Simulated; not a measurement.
# Cu2O3: bonding charge in real space

For Cu2O3 at its listed geometry, this session asks how the density differs from that of free atoms, which states sit where, how expansion changes the bonding charge, where a hole goes and how the density follows a moved atom.

Program: an electronic-structure code. Level of theory: DFT r2SCAN, scalar-relativistic, plane waves, PAW. These are calculated values, not measurements.

### Step 1. Starting point

Symmetry: Fdd2, No. 43, orthorhombic system. The conventional cell has a = 9.605 Å, b = 11.943 Å, c = 3.405 Å, α = 90.00°, β = 90.00°, γ = 90.00°. Cu (site symmetry 1) is surrounded by 4 O at 1.80 to 1.88 Å. O (site symmetry 2) is surrounded by 2 Cu at 1.79 to 1.80 Å. O (site symmetry 1) has 3 Cu at 1.85 to 1.88 Å as nearest neighbours.

Structure file:

```cif
data_structure
_symmetry_space_group_name_H-M 'Fdd2'
_symmetry_Int_Tables_number 43
_cell_length_a 9.6047
_cell_length_b 11.9433
_cell_length_c 3.4054
_cell_angle_alpha 90.000
_cell_angle_beta 90.000
_cell_angle_gamma 90.000
_cell_volume 390.64
loop_
_atom_site_label
_atom_site_type_symbol
_atom_site_symmetry_multiplicity
_atom_site_Wyckoff_symbol
_atom_site_fract_x
_atom_site_fract_y
_atom_site_fract_z
_atom_site_occupancy
Cu1 Cu 16 b 0.11688 0.29708 0.74755 1
O1 O 8 a 0.25000 0.25000 0.41724 1
O2 O 16 b 0.98192 0.33175 0.12762 1
```

The structure comes from the Materials Project (structure only).

### Step 2. The base run

input.yaml reads:

```yaml
crystal:
  lattice:
    - [-3.405423516, 0.0, 0.0]
    - [-1.6964385785, 0.0, 4.8023628964]
    - [-1.702711758, 5.9716372305, 0.0]
  atoms:
    - { symbol: Cu, position: [0.32255225, 0.2671695, 0.34386378] }
    - { symbol: Cu, position: [0.66641603, 0.7671695, 0.65613622] }
    - { symbol: Cu, position: [0.84043529, 0.23276091, 0.84415642] }
    - { symbol: Cu, position: [0.68459171, 0.73276091, 0.15584358] }
    - { symbol: O, position: [0.83357019, 0.00010614, 0.24949319] }
    - { symbol: O, position: [0.77284368, 0.53709697, 0.4132061] }
    - { symbol: O, position: [0.18604978, 0.03709697, 0.5867939] }
    - { symbol: O, position: [0.08306338, 0.50010614, 0.75050681] }
    - { symbol: O, position: [0.55986281, 0.96275922, 0.9132763] }
    - { symbol: O, position: [0.47313911, 0.46275922, 0.0867237] }
basis:
  ecutwfc: 500
  fft_grid_basis: typed
kpoints:
  mp_grid: { grid: [8, 6, 8] }
hamiltonian:
  xc: r2scan
scf:
  occupations: { method: gaussian, width: 0.05 }
output:
  forces: true
  stress: true
  eigenvalues: true
  bader: true
  write_density: true
  volumetric_format: npy
  elf: true
```

On the command line:

```sh
$ dft run input.yaml --threads 2 --pin off --max-ram 4096MiB --backend cpu --events-out ev --progress --plain --runs-dir out
```

The log of the run, shortened:

```text
Warning: RAYON_NUM_THREADS=2 ignored (pool sized by the plan → 2); use --threads N
[...]
Pseudopotentials: kind: paw
Pseudopotential: Cu, paw, valence charge 19, recommended cutoff 500 eV (meta_gga), Cu.paw
Pseudopotential: O, paw, valence charge 6, recommended cutoff 500 eV (meta_gga), O.paw
Functional definition: r2SCAN
[...]
Crystal: 10 atoms, lattice volume = 97.661 Å³
Basis set: ecut = 500 eV, 2491 PW (Γ), exchange–correlation on 100×160×192 points (64 copies of the dense FFT grid, shifted against one another)
Bands: 68, of which v1, the nominal top of the filled ones, is band 56 counted from 1 (55 counted from 0)
Symmetry: 2 space group operations
Space group: Cc (ITA 9), of the structure as read, at distance tolerance 4.6e-5 Å
[...]
  atom   7  O     -0.06873988    -0.04808218     0.03424177
  atom   8  O      0.09572179    -0.02647660     0.03742725
[...]
--- Stress (GPa, compression-positive) ---
       -0.087365       0.000000      -0.163339
        0.000000      -0.595123       0.000000
       -0.163338       0.000000      -0.985294
  P = ⅓ Tr σ = -0.5559 GPa (-5.559 kbar)
--- Band table (eV; the first three rows and the last of 114) ---
[...]
--- Bader charges: 10 sites ---
  site symbol  charge [e]  shift [e]
     0     Cu      1.3445     0.0100
     1     Cu      1.3445     0.0100
     2     Cu      1.3451     0.0101
     3     Cu      1.3451     0.0101
     4      O     -0.8623     0.0063
     5      O     -0.9140     0.0069
     6      O     -0.9140     0.0069
     7      O     -0.8623     0.0063
     8      O     -0.9133     0.0069
     9      O     -0.9133     0.0069
  estimated error of the sums over rays = 3.1e-4 e
```

It took 2.4 min on 2 threads of Arm Neoverse V2, shared host; peak memory 0.98 GiB.

### Step 3. The fields of the base run

The maps below are laid out on this run's own conventional cell (a, b, c = 9.605, 11.943, 3.405 Å).

Density in a lattice plane of the grid's cell (edges 9.60 and 11.94 Å, at 0.002 of the third edge), which holds O.

Ten even steps from '0' (0.03 e/Å³) to '9' (7.63 e/Å³):
```
00000000018610000471
00000000001100011591
10000000000195110001
81000000000174000016
30000000000000000002
00000000000000001530
00000000027200001850
00581000027200000000
00361000000000000000
32000000000000000000
86100004710000000001
11000115910000000000
01951100011000000000
01740000168100000000
00000000023000000000
00000015300000000000
72000018500000000002
72000000000058100002
00000000000036100000
00000000003200000000
```
Columns run along the first of these edges and rows up along the second, over one cell in 20 and 20 even steps from the bottom left corner. Atoms in the plane (fractional): O at (1.00, 0.12), O at (0.50, 0.62), O at (0.48, 0.29), O at (0.98, 0.79), O at (0.02, 0.46), O at (0.52, 0.96).

ELF in the same plane.

Values, 12 rows by 10 columns:
```
0.08 0.02 0.20 0.10 0.13 0.74 0.42 0.38 0.23 0.44
0.74 0.13 0.10 0.19 0.02 0.08 0.44 0.23 0.37 0.42
0.79 0.10 0.41 0.22 0.03 0.04 0.11 0.31 0.12 0.38
0.07 0.10 0.36 0.12 0.24 0.85 0.27 0.42 0.14 0.31
0.07 0.31 0.14 0.41 0.28 0.85 0.25 0.12 0.36 0.10
0.79 0.38 0.12 0.31 0.11 0.04 0.03 0.22 0.41 0.10
0.74 0.42 0.38 0.23 0.44 0.08 0.02 0.20 0.10 0.13
0.08 0.44 0.23 0.37 0.42 0.74 0.13 0.10 0.19 0.02
0.04 0.11 0.31 0.12 0.38 0.79 0.10 0.41 0.22 0.03
0.85 0.27 0.42 0.14 0.31 0.07 0.10 0.36 0.12 0.24
0.85 0.25 0.12 0.36 0.10 0.07 0.31 0.14 0.41 0.28
0.04 0.03 0.22 0.41 0.10 0.79 0.38 0.12 0.31 0.11
```
Columns run along the first of these edges and rows up along the second, over one cell in 10 and 12 even steps from the bottom left corner. Atoms in the plane (fractional): O at (1.00, 0.12), O at (0.50, 0.62), O at (0.48, 0.29), O at (0.98, 0.79), O at (0.02, 0.46), O at (0.52, 0.96).

Both are smooth fields of the valence electrons: close to the nuclei they are not physical.

Maxima of ELF outside the ion cores: 0.88 beside O, off the lines to its neighbours, 0.6 Å from O; 0.88 in the shell around O, 0.6 Å from O; 0.85 on the O–Cu line, 0.6 Å from O.

The reference for the deformation density is the superposition of neutral spherical atoms (taken from a run stopped after its first cycle, not shown).

Deformation density: the crystal less neutral atoms. These are valence pseudo-densities (PAW): inside the atomic spheres they are not the true ones.

Deformation density in a lattice plane of the grid's cell (edges 5.09 and 6.21 Å, at 0.834 of the third edge), which holds Cu and O.

Values in e/Å³, 12 rows by 10 columns:
```
 0.05 -0.13 -0.03 -0.15 -0.04  0.01  0.00 -0.01  0.03  0.06
 0.05 -0.15 -0.78 -0.56 -0.05  0.07  0.07  0.01  0.01  0.05
 0.00 -0.04 -0.10  0.01  0.00  0.07  0.12 -0.02 -0.04  0.00
-0.01  0.01 -0.01 -0.03 -0.02  0.01 -0.03 -0.37  0.02 -0.04
-0.01  0.00 -0.01 -0.02 -0.02 -0.01 -0.04 -0.02  0.04 -0.04
-0.01 -0.01 -0.02 -0.01  0.03  0.04  0.15  0.00 -0.05 -0.03
 0.03  0.00 -0.02  0.01  0.14 -0.04  0.20  0.05 -0.01  0.02
 0.38  0.03 -0.01 -0.01  0.04 -0.01  0.17  0.04  0.01  0.18
 0.05  0.03  0.01 -0.02 -0.01  0.02  0.02 -0.06  0.02  0.09
 0.34  0.19  0.01 -0.01 -0.02 -0.04 -0.03  0.06 -0.15  0.15
 0.03  0.02 -0.01  0.00  0.01 -0.01 -0.04  0.12 -0.02 -0.01
-0.01 -0.04 -0.05 -0.02  0.01 -0.01 -0.04 -0.05 -0.02  0.01
```
Columns run along the first of these edges and rows up along the second, over one cell in 10 and 12 even steps from the bottom left corner. Atoms in the plane (fractional): Cu at (0.23, 0.84), O at (0.00, 0.25).

*Describe the bonding charge.*

- Cu–O (1.79 Å): Δρ is +0.08 e/Å³ at the midpoint.
- Cu–O (1.85 Å): Δρ is +0.07 e/Å³ at the midpoint.
- Outside the cores the largest gain is 0.29 e/Å³, at the edge of the O core regions, and the largest loss 0.08 e/Å³, at the edge of the Cu core regions.
- In all about 0.27 e an atom is rearranged against the free atoms.
- Bader charges: Cu +1.34 and O −0.90 e.

### Step 4. Energy-resolved densities and projections

The windows are set from the levels of the base run, in eV from its Fermi level.

Edit input.yaml of step 2 so:

```diff
@@ -25,9 +25,28 @@
   occupations: { method: gaussian, width: 0.05 }
+  n_extra_bands: 10
 output:
   forces: true
-  stress: true
+  stress: false
   eigenvalues: true
-  bader: true
-  write_density: true
+  bader: false
+  write_density: false
   volumetric_format: npy
-  elf: true
+  band_densities:
+    - { e_range: [-0.82, -0.21] }
+    - { e_range: [0.2, 0.81] }
+    - { e_range: [-7.39, -4.98] }
+    - { e_range: [-4.98, -2.6] }
+    - { e_range: [0.18, 1.86] }
+    - { e_range: [-7.4, -0.19] }
+    - { e_range: [-20.56, -18.02] }
+  dos:
+    e_range: [-30, 8]
+    de: 0.02
+    method: { smearing: { sigma: 0.03, scheme: gaussian } }
+    projected: { site_lists: { Cu: [Cu], O: [O] } }
+checkpoint:
+  read: start.run
+  write: ck
+  compress: false
+  write_wavefunctions: false
+  write_every: 100000
```

On the command line:

```sh
$ dft run input.yaml --threads 2 --pin off --max-ram 4096MiB --backend cpu --events-out ev --progress --plain --runs-dir out
```

The log of the run, shortened:

```text
Warning: RAYON_NUM_THREADS=2 ignored (pool sized by the plan → 2); use --threads N
scf.n_extra_bands = 10 over 56 filled bands (N_el = 112.0): the run solves 66 bands
[...]
Pseudopotentials: kind: paw
Pseudopotential: Cu, paw, valence charge 19, recommended cutoff 500 eV (meta_gga), Cu.paw
Pseudopotential: O, paw, valence charge 6, recommended cutoff 500 eV (meta_gga), O.paw
Functional definition: r2SCAN
[...]
Crystal: 10 atoms, lattice volume = 97.661 Å³
[...]
  e_range: [0.2, 0.81]                          1.776042             8.8e-5           0
  e_range: [-7.39, -4.98]                      16.703125             1.6e-6           0
  e_range: [-4.98, -2.6]                       24.156250             1.0e-6           0
  e_range: [0.18, 1.86]                         8.000000             1.4e-6           0
  e_range: [-7.4, -0.19]                       68.000000             1.6e-6           0
  e_range: [-20.56, -18.02]                    12.000000             2.3e-6           0
```

Run time: 1.9 min. Hardware: 2 threads of Arm Neoverse V2, shared host; peak memory 1.1 GiB.

```csv
window (eV from the valence-band maximum),what it holds,electrons a cell,main Löwdin character
−20.3 to −17.8 eV,a separate group of bands (semicore or deep states),12.00,O 2s (85 %)
−7.2 to 0.0 eV,the whole upper valence band,68.00,Cu 3d (55 %) and O 2p (45 %)
−7.2 to −4.8 eV,the lower third of the upper valence band,16.70,O 2p (55 %) and Cu 3d (40 %)
−4.8 to −2.4 eV,the middle third of the upper valence band,24.16,Cu 3d (65 %) and O 2p (35 %)
−0.6 to 0.0 eV,the top of the valence band,4.61,O 2p (75 %) and Cu 3d (25 %)
+0.4 to +2.1 eV,a separate group of bands,8.00,O 2p (60 %) and Cu 3d (40 %)
+0.4 to +1.0 eV,the bottom of the conduction band,1.78,O 2p (55 %) and Cu 3d (40 %)
```

Density of the top of the valence band, scaled to one electron a cell, in a lattice plane of the grid's cell (edges 5.09 and 6.21 Å, at 0.834 of the third edge), which holds Cu and O.

Ten even steps from ' ' (-0.06 × 10⁻³ per Å³) to '@' (404.44 × 10⁻³ per Å³):
```
                                        
        ..::                            
      ..==++::                          
        ::--..                          
                                        
                                        
                                        
                                        
                                        
                                        
                      ....              
                    ..--::              
::..                  ....          ..--
@@::                                --@@
##==..                              ..==
@@@@--                                ::
::--..                      ..        ..
                            ..          
                                        
                                        
```
Columns run along the first of these edges and rows up along the second, over one cell in 20 and 20 even steps from the bottom left corner. Atoms in the plane (fractional): Cu at (0.23, 0.84), O at (0.00, 0.25).

Löwdin projections on the PAW files' atomic orbitals give O 2p (75 %) and Cu 3d (25 %). In space (atomic cells sized by Bader volumes) the density divides as O about 75 % and Cu about 25 %. It nearly vanishes midway along Cu–O contacts. The states are tightly held on the atoms.

(Part 1 of 3 ends here.)
